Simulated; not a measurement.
## Molecular dynamics of CdCu$_{2}$GeSe$_{4}$

Input:

```yaml
accuracy: low
crystal:
  lattice:
    - [5.834388, 0.0, 0.0]
    - [0.0, 5.834388, 0.0]
    - [0.0, 0.0, 11.234984]
  atoms:
    - { symbol: Cd, position: [-0.01420506, -0.08961474, -0.05921941] }
    - { symbol: Cu, position: [-0.00148212, 0.51384993, 0.27771314] }
    - { symbol: Cu, position: [0.36355968, 0.18357101, 0.16297819] }
    - { symbol: Ge, position: [0.04834721, -0.01087606, 0.48254182] }
    - { symbol: Se, position: [0.28414971, 0.80728621, 0.6360715] }
    - { symbol: Se, position: [0.30070933, 0.20619751, 0.39931247] }
    - { symbol: Se, position: [0.17729396, 0.28625803, 0.90943865] }
    - { symbol: Se, position: [0.78695553, 0.21267381, 0.65696362] }
    - { symbol: Cd, position: [0.61490929, 0.47764493, 0.51972288] }
    - { symbol: Cu, position: [0.44636963, 0.0802068, 0.80885275] }
    - { symbol: Cu, position: [0.13571901, 0.35606252, 0.6738179] }
    - { symbol: Ge, position: [0.43640968, 0.53637035, 0.02921864] }
    - { symbol: Se, position: [0.79475739, 0.24856205, 0.1271971] }
    - { symbol: Se, position: [0.65371721, 0.69074075, 0.85996362] }
    - { symbol: Se, position: [0.74626701, 0.78931044, 0.37485777] }
    - { symbol: Se, position: [0.17174618, 0.78733405, 0.14327051] }
basis:
  ecutwfc: 420.0
kpoints:
  mp_grid: { grid: [2, 2, 1] }
hamiltonian:
  xc: pbe
scf:
  occupations: { method: fermi_dirac, width: 0.05 }
  lower_state_search: "off"
md:
  timestep: 3
  n_steps: 240
  ensemble: nve
  temperature: 2400.0
  initial_velocities: maxwell_boltzmann
  seed: 701747
```

Run as:

```bash
$ dft run input.yaml --threads 2 --pin off --max-ram 5120MiB --backend cpu --events-out ev --progress --plain --runs-dir out
```

It goes on from the last frame of an earlier run, with new velocities.

Output, in part (step lines):

```
md step     0: t =     0.00 fs  T =  2400.0 K  F+E_penalty+E_count = -95352.67359267 eV  E_kin = 4.653360 eV  conserved = -95348.02023271 eV  (12 SCF iters)
md step     1: t =     3.00 fs  T =  2419.5 K  F+E_penalty+E_count = -95352.71192038 eV  E_kin = 4.691113 eV  conserved = -95348.02080689 eV  (12 SCF iters)
md step     2: t =     6.00 fs  T =  2420.5 K  F+E_penalty+E_count = -95352.71416285 eV  E_kin = 4.693096 eV  conserved = -95348.02106685 eV  (12 SCF iters)
md step     3: t =     9.00 fs  T =  2402.8 K  F+E_penalty+E_count = -95352.67951234 eV  E_kin = 4.658799 eV  conserved = -95348.02071338 eV  (11 SCF iters)
md step     4: t =    12.00 fs  T =  2370.7 K  F+E_penalty+E_count = -95352.61623305 eV  E_kin = 4.596578 eV  conserved = -95348.01965538 eV  (11 SCF iters)
md step     5: t =    15.00 fs  T =  2333.4 K  F+E_penalty+E_count = -95352.54245892 eV  E_kin = 4.524268 eV  conserved = -95348.01819044 eV  (7 SCF iters)
md step     6: t =    18.00 fs  T =  2302.6 K  F+E_penalty+E_count = -95352.48145648 eV  E_kin = 4.464524 eV  conserved = -95348.01693205 eV  (5 SCF iters)
md step     7: t =    21.00 fs  T =  2288.0 K  F+E_penalty+E_count = -95352.45263367 eV  E_kin = 4.436174 eV  conserved = -95348.01645996 eV  (5 SCF iters)
[... lines left out ...]
md step   239: t =   717.00 fs  T =  1963.6 K  F+E_penalty+E_count = -95351.82553837 eV  E_kin = 3.807283 eV  conserved = -95348.01825535 eV  (4 SCF iters)
md step   240: t =   720.00 fs  T =  1999.0 K  F+E_penalty+E_count = -95351.89406380 eV  E_kin = 3.875814 eV  conserved = -95348.01824966 eV  (11 SCF iters)
```

The steps, from the saved trajectory:

| time (fs) | T (K) | potential energy less start (eV) | conserved less start (meV/atom) |
| --- | --- | --- | --- |
| 0 | 2400 | 0.000 | 0.00 |
| 24 | 2293 | 0.210 | 0.20 |
| 48 | 2186 | 0.416 | 0.04 |
| 72 | 1772 | 1.218 | 0.04 |
| 96 | 1507 | 1.737 | 0.34 |
| 120 | 1774 | 1.215 | 0.04 |
| 144 | 1738 | 1.286 | 0.19 |
| 168 | 1732 | 1.297 | 0.13 |
| 192 | 1458 | 1.830 | 0.28 |
| 216 | 1870 | 1.031 | 0.20 |
| 240 | 2366 | 0.068 | 0.15 |
| 264 | 2380 | 0.040 | 0.06 |
| 288 | 2161 | 0.462 | -0.04 |
| 312 | 1746 | 1.274 | 0.39 |
| 336 | 2268 | 0.255 | -0.03 |
| 360 | 2179 | 0.431 | 0.15 |
| 384 | 1819 | 1.129 | 0.20 |
| 408 | 1856 | 1.059 | 0.25 |
| 432 | 2354 | 0.089 | -0.01 |
| 456 | 2079 | 0.628 | 0.33 |
| 480 | 2352 | 0.095 | 0.07 |
| 504 | 2185 | 0.419 | 0.19 |
| 528 | 1978 | 0.821 | 0.16 |
| 552 | 1814 | 1.140 | 0.25 |
| 576 | 2078 | 0.626 | 0.14 |
| 600 | 2297 | 0.202 | 0.11 |
| 624 | 2571 | -0.330 | 0.13 |
| 648 | 2595 | -0.375 | 0.18 |
| 672 | 2139 | 0.509 | 0.19 |
| 696 | 1692 | 1.379 | 0.36 |
| 720 | 1999 | 0.780 | 0.12 |

All steps were run. The conserved energy stayed within 0.4 meV per atom of its start (net change 0.12 meV per atom), so the integration is sound. A run of 0.72 ps of so small a system gives no equilibrium averages. Limits of this set-up: coarse k mesh, low accuracy level.

Mean squared displacements from the first frame to the last, about the centre of mass: Cd 1.39 Å², Cu 4.48 Å², Ge 0.12 Å², Se 0.69 Å².

Last frame:

```xyz
16
Lattice="5.8344 0.0000 0.0000 0.0000 5.8344 0.0000 0.0000 0.0000 11.2350" Properties=species:S:1:pos:R:3
Cd 0.000 0.387 -1.078
Cu 0.009 3.375 2.745
Cu 2.996 -0.601 3.784
Ge 0.599 -0.373 5.357
Se 1.252 4.328 7.474
Se 1.792 1.253 3.711
Se 1.969 2.062 9.438
Se 4.870 0.862 6.805
Cd 2.686 2.163 6.593
Cu 3.096 -0.002 8.328
Cu -1.075 4.473 7.471
Ge 2.747 3.139 0.303
Se 4.362 1.966 1.788
Se 4.414 4.058 9.983
Se 4.374 3.706 4.803
Se 0.889 4.628 1.159
```

The run took 24 min on 2 threads of Arm Neoverse V2, on a shared host, peak memory 1.2 GiB.
